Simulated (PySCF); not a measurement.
# RbZn: spin, charge, geometry and surroundings

One physical setting of the base script is moved in each run, with the edits that it forces.

Method: method and basis as typed in the scripts; program: PySCF 2.14.0.

## (1) The system as given

RbZn: 2 atoms, charge 0, spin multiplicity 2.

Bond lengths: Rb1–Zn2 3.413 Å.

## (2) Base script

input.py

```python
from pyscf import gto, dft

mol = gto.M(
    atom='Rb 0 0 0; Zn 0 0 3.413',
    basis='lanl2dz',
    ecp={'Rb': 'lanl2dz', 'Zn': 'lanl2dz'},
    charge=0,
    spin=1,
    verbose=4,
)
mf = dft.UKS(mol, xc='tpssh')
mf.kernel()
mf.dip_moment()
print('orbital energies (hartree):', [e[max(0, n-3):n+3].round(4) for e, n in zip(mf.mo_energy, mol.nelec)])
```

The run is started by

```bash
$ OMP_NUM_THREADS=1 python input.py
```

Its log is not repeated here.

In short: E(SCF) = -89.423490 Eh, ⟨S²⟩ = 0.752, μ = 0.17 D.

The bond length is a typed value, not an optimised one.

## (3) Sextet

Run 1 changes spin (2S): 1 → 5.

Changes to input.py since step 2:

```diff
@@ -7,3 +7,3 @@
     charge=0,
-    spin=1,
+    spin=5,
     verbose=4,
```

The run is started by

```bash
$ OMP_NUM_THREADS=1 python input.py
```

What it wrote, cut to the lines that bear on the results:

```text
PySCF version 2.14.0

[INPUT] verbose = 4
[INPUT] num. atoms = 2
[INPUT] num. electrons = 21
[INPUT] charge = 0
[INPUT] spin (= nelec alpha-beta = 2S) = 5
[INPUT] symmetry False subgroup None
[INPUT] Mole.unit = angstrom
[INPUT] Symbol           X                Y                Z      unit          X                Y                Z       unit  Magmom
[INPUT]  1 Rb     0.000000000000   0.000000000000   0.000000000000 AA    0.000000000000   0.000000000000   0.000000000000 Bohr   0.0
[INPUT]  2 Zn     0.000000000000   0.000000000000   3.413000000000 AA    0.000000000000   0.000000000000   6.449635263141 Bohr   0.0

nuclear repulsion = 16.7451329561559
number of shells = 11
number of NR pGTOs = 57
number of NR cGTOs = 30
basis = lanl2dz
ecp = {'Rb': 'lanl2dz', 'Zn': 'lanl2dz'}

******** <class 'pyscf.dft.uks.UKS'> ********
method = UKS
initial guess = minao
damping factor = 0
level_shift factor = 0
DIIS = <class 'pyscf.scf.diis.CDIIS'>
diis_start_cycle = 1
diis_space = 8
diis_damp = 0
SCF conv_tol = 1e-09
SCF conv_tol_grad = None
SCF max_cycles = 50
direct_scf = True
direct_scf_tol = 1e-13
number electrons alpha = 13  beta = 8
XC library pyscf.dft.libxc version 7.0.0
    S. Lehtola, C. Steigemann, M. J.T. Oliveira, and M. A.L. Marques.,  SoftwareX 7, 1–5 (2018)
XC functionals = tpssh
    V. N. Staroverov, G. E. Scuseria, J. Tao, and J. P. Perdew.,  J. Chem. Phys. 119, 12129 (2003)
radial grids:
    Treutler-Ahlrichs [JCP 102, 346 (1995); DOI:10.1063/1.469408] (M4) radial grids

becke partition: Becke, JCP 88, 2547 (1988); DOI:10.1063/1.454033
pruning grids: <function nwchem_prune>
grids dens level: 3
symmetrized grids: False
atomic radii adjust function: <function treutler_atomic_radii_adjust>
small_rho_cutoff = 0
Set gradient conv threshold to 3.16228e-05
tot grids = 42552
init E= -85.7844173933829

[... the frontier-level lines of each cycle are left out ...]

cycle= 1 E= -41.6133379714359  delta_E= 44.2  |g|= 2.32  |ddm|= 6.87

cycle= 2 E= -45.0124520443117  delta_E= -3.4  |g|= 1.69  |ddm|= 8.68

cycle= 3 E= -85.3490460859031  delta_E= -40.3  |g|= 0.934  |ddm|= 7.44

cycle= 4 E= -88.0905306673203  delta_E= -2.74  |g|= 1.05  |ddm|= 5.11

cycle= 5 E= -87.9802741226883  delta_E= 0.11  |g|= 0.986  |ddm|= 0.767

cycle= 6 E= -87.9083569421364  delta_E= 0.0719  |g|=  1.1  |ddm|= 0.0671

cycle= 7 E= -88.2785583233677  delta_E= -0.37  |g|= 0.956  |ddm|= 1.17

cycle= 8 E= -88.6429146434089  delta_E= -0.364  |g|= 0.296  |ddm|= 1.42

cycle= 9 E= -88.6721074249152  delta_E= -0.0292  |g|= 0.318  |ddm|= 0.318

cycle= 10 E= -88.6686219600974  delta_E= 0.00349  |g|= 0.311  |ddm|= 0.0542

[... 38 lines of further cycles left out ...]
cycle= 30 E= -88.7354997434446  delta_E= 2.55e-07  |g|= 0.000882  |ddm|= 0.00182

cycle= 31 E= -88.7355000180955  delta_E= -2.75e-07  |g|= 0.000529  |ddm|= 0.00268

cycle= 32 E= -88.7355001739228  delta_E= -1.56e-07  |g|= 1.89e-05  |ddm|= 0.000856

cycle= 33 E= -88.7355001706012  delta_E= 3.32e-09  |g|= 8.15e-05  |ddm|= 0.000106

cycle= 34 E= -88.7355001693516  delta_E= 1.25e-09  |g|= 9.3e-05  |ddm|= 1.84e-05

cycle= 35 E= -88.7355001773984  delta_E= -8.05e-09  |g|= 2.2e-05  |ddm|= 0.000271

cycle= 36 E= -88.735500149061  delta_E= 2.83e-08  |g|= 3.17e-05  |ddm|= 0.00147

cycle= 37 E= -88.7355001429599  delta_E= 6.1e-09  |g|= 1.44e-05  |ddm|= 0.000304

cycle= 38 E= -88.7355001364517  delta_E= 6.51e-09  |g|= 8.84e-06  |ddm|= 0.00122

cycle= 39 E= -88.7355001366129  delta_E= -1.61e-10  |g|= 2.94e-06  |ddm|= 0.00145

Extra cycle  E= -88.7355001364124  delta_E= 2e-10  |g|= 2.54e-05  |ddm|= 8.64e-05
converged SCF energy = -88.7355001364124  <S^2> = 8.7503959  2S+1 = 6.000132
Dipole moment(X, Y, Z, Debye): -0.00004,  0.00003, -9.84259
orbital energies (hartree): [array([-0.1357, -0.1101, -0.1101, -0.0784, -0.0319, -0.0319]), array([-0.7072, -0.7072, -0.7039, -0.6802, -0.1945, -0.0716])]
```

Run time: 9.3 s. Hardware: 1 thread of Arm Neoverse V1, shared host.

Result: E(SCF) = -88.735500 Eh (+18.7212 eV), ⟨S²⟩ = 8.750, μ = 9.84 D.

This is not the lowest spin state: the same input with spin=1 ends 18.72 eV lower.

## (4) Electric field 0.005 a.u.

Run 2 changes electric field: none → 0.005 a.u.

Changes to input.py since step 2:

```diff
@@ -11,2 +11,7 @@
 mf = dft.UKS(mol, xc='tpssh')
+field = 0.005  # electric field along z, atomic units
+h = mf.get_hcore() + field*mol.intor('int1e_r')[2]
+mf.get_hcore = lambda *args: h
+e_nuc = mol.energy_nuc() - field*mol.atom_charges() @ mol.atom_coords()[:, 2]
+mf.energy_nuc = lambda *args: e_nuc
 mf.kernel()
```

The run is started by

```bash
$ OMP_NUM_THREADS=1 python input.py
```

What it wrote:

```text
[... 6 set-up lines left out, the same as in an earlier log ...]
[INPUT] spin (= nelec alpha-beta = 2S) = 1
[... 27 set-up lines left out, the same as in an earlier log ...]
number electrons alpha = 11  beta = 10
[... 15 set-up lines left out, the same as in an earlier log ...]
init E= -85.7844173933829
[... the frontier-level lines of each cycle are left out ...]

cycle= 1 E= -39.1609318952478  delta_E= 46.6  |g|= 2.44  |ddm|=  8.8
cycle= 2 E= -39.7130947036642  delta_E= -0.552  |g|=  1.2  |ddm|= 10.3

cycle= 3 E= -30.9607221491723  delta_E= 8.75  |g|= 0.921  |ddm|= 16.5
cycle= 4 E= -86.6137945622112  delta_E= -55.7  |g|= 2.45  |ddm|= 15.5
cycle= 5 E= -86.7923060826325  delta_E= -0.179  |g|=  2.4  |ddm|= 0.0943
cycle= 6 E= -87.0578033213399  delta_E= -0.265  |g|= 2.32  |ddm|= 0.177
cycle= 7 E= -88.0487866409134  delta_E= -0.991  |g|= 1.91  |ddm|= 0.984
cycle= 8 E= -88.7082917125065  delta_E= -0.66  |g|= 1.47  |ddm|= 0.725
cycle= 9 E= -89.0407769451173  delta_E= -0.332  |g|= 0.656  |ddm|= 1.83

cycle= 10 E= -70.7288680149523  delta_E= 18.3  |g|= 5.19  |ddm|= 3.12
cycle= 11 E= -89.3268478614022  delta_E= -18.6  |g|= 0.644  |ddm|= 3.33
cycle= 12 E= -89.4291900380636  delta_E= -0.102  |g|= 0.0375  |ddm|= 0.38
cycle= 13 E= -89.4300566406072  delta_E= -0.000867  |g|= 0.0115  |ddm|= 0.104
cycle= 14 E= -89.4301519088595  delta_E= -9.53e-05  |g|= 0.00101  |ddm|= 0.0362
cycle= 15 E= -89.4301551310688  delta_E= -3.22e-06  |g|= 0.000411  |ddm|= 0.00487
cycle= 16 E= -89.4301558683999  delta_E= -7.37e-07  |g|= 0.000122  |ddm|= 0.00218
cycle= 17 E= -89.4301559518497  delta_E= -8.34e-08  |g|= 1.31e-05  |ddm|= 0.000979
cycle= 18 E= -89.4301559527431  delta_E= -8.93e-10  |g|= 2.32e-06  |ddm|= 0.000164
Extra cycle  E= -89.430155952762  delta_E= -1.89e-11  |g|= 6.96e-07  |ddm|= 2.35e-05
converged SCF energy = -89.430155952762  <S^2> = 0.75062402  2S+1 = 2.0006239
Dipole moment(X, Y, Z, Debye):  0.00000,  0.00000,  6.67183
orbital energies (hartree): [array([-0.541 , -0.2186, -0.0923, -0.0356, -0.0356, -0.0291]), array([-0.5409, -0.5409, -0.2156, -0.0686, -0.0283, -0.0283])]
```

Wall time 5 s (1 thread of Arm Neoverse V1, shared host).

Result: E(SCF) = -89.430156 Eh (-0.1814 eV), ⟨S²⟩ = 0.751, μ = 6.67 D (reversed against the base).

## (5) Electric field 0.001 a.u.

Run 3 changes electric field: none → 0.001 a.u.

Changes to input.py since step 2:

```diff
@@ -11,2 +11,7 @@
 mf = dft.UKS(mol, xc='tpssh')
+field = 0.001  # electric field along z, atomic units
+h = mf.get_hcore() + field*mol.intor('int1e_r')[2]
+mf.get_hcore = lambda *args: h
+e_nuc = mol.energy_nuc() - field*mol.atom_charges() @ mol.atom_coords()[:, 2]
+mf.energy_nuc = lambda *args: e_nuc
 mf.kernel()
```

The run is started by

```bash
$ OMP_NUM_THREADS=1 python input.py
```

What it wrote:

```text
[... 50 set-up lines left out, the same as in an earlier log ...]
init E= -85.784417393383
[... the frontier-level lines of each cycle are left out ...]

cycle= 1 E= -41.7986558942367  delta_E=   44  |g|= 2.35  |ddm|= 5.41
cycle= 2 E= -40.0092492476899  delta_E= 1.79  |g|=  1.2  |ddm|= 7.56

cycle= 3 E= -30.5679574331541  delta_E= 9.44  |g|= 0.928  |ddm|= 16.5
cycle= 4 E= -86.6790345786797  delta_E= -56.1  |g|= 2.43  |ddm|= 15.5
cycle= 5 E= -86.8585624031243  delta_E= -0.18  |g|= 2.39  |ddm|= 0.0902
cycle= 6 E= -87.2492566316632  delta_E= -0.391  |g|= 2.26  |ddm|= 0.258
cycle= 7 E= -88.5252853524645  delta_E= -1.28  |g|= 1.62  |ddm|=  1.8
cycle= 8 E= -89.1636555943515  delta_E= -0.638  |g|= 0.65  |ddm|= 1.27

cycle= 9 E= -33.0728093189297  delta_E= 56.1  |g|= 2.56  |ddm|= 13.4
cycle= 10 E= -72.2840652221079  delta_E= -39.2  |g|= 4.17  |ddm|= 12.6
cycle= 11 E= -89.337528267463  delta_E= -17.1  |g|= 0.139  |ddm|= 3.27
cycle= 12 E= -89.4182050119387  delta_E= -0.0807  |g|= 0.0864  |ddm|= 0.916
cycle= 13 E= -89.4233574003342  delta_E= -0.00515  |g|= 0.0243  |ddm|= 0.149
cycle= 14 E= -89.4236948487523  delta_E= -0.000337  |g|= 0.00549  |ddm|= 0.0482
cycle= 15 E= -89.423713687455  delta_E= -1.88e-05  |g|= 0.00154  |ddm|= 0.0161
cycle= 16 E= -89.4237155907971  delta_E= -1.9e-06  |g|= 0.000434  |ddm|= 0.0024
cycle= 17 E= -89.4237160116006  delta_E= -4.21e-07  |g|= 6.95e-05  |ddm|= 0.00198
cycle= 18 E= -89.4237160228053  delta_E= -1.12e-08  |g|= 1.76e-05  |ddm|= 0.000322
cycle= 19 E= -89.4237160242002  delta_E= -1.39e-09  |g|= 3.26e-06  |ddm|= 0.000163
cycle= 20 E= -89.4237160242352  delta_E= -3.5e-11  |g|= 6.26e-07  |ddm|= 2.16e-05
Extra cycle  E= -89.4237160242371  delta_E= -1.86e-12  |g|= 2.71e-07  |ddm|= 7.67e-06
converged SCF energy = -89.4237160242371  <S^2> = 0.75171817  2S+1 = 2.0017174
Dipole moment(X, Y, Z, Debye):  0.00000,  0.00000,  1.31309
orbital energies (hartree): [array([-0.5397, -0.2235, -0.0898, -0.041 , -0.041 , -0.032 ]), array([-0.5396, -0.5396, -0.217 , -0.0592, -0.0339, -0.0339])]
```

It took 5.5 s on 1 thread of Arm Neoverse V1, shared host.

Result: E(SCF) = -89.423716 Eh (-0.0061 eV), ⟨S²⟩ = 0.752, μ = 1.31 D (reversed against the base).

## (6) All runs together

| run | E(SCF) (hartree) | from base (eV) | cycles | gap, α spin (eV) | dipole (D) |
| --- | --- | --- | --- | --- | --- |
| base | -89.423490 | 0 | 20 | 1.29 | 0.17 |
| sextet | -88.735500 | +18.7212 | 39 | 0.86 | 9.84 |
| electric field 0.005 a.u. | -89.430156 | -0.1814 | 18 | 1.54 | 6.67 |
| electric field 0.001 a.u. | -89.423716 | -0.0061 | 20 | 1.33 | 1.31 |

The largest comparable shift of the SCF energy, +18.721 eV, comes with the run “sextet”. The sextet solution found lies 18.72 eV above the base doublet at this geometry and level.
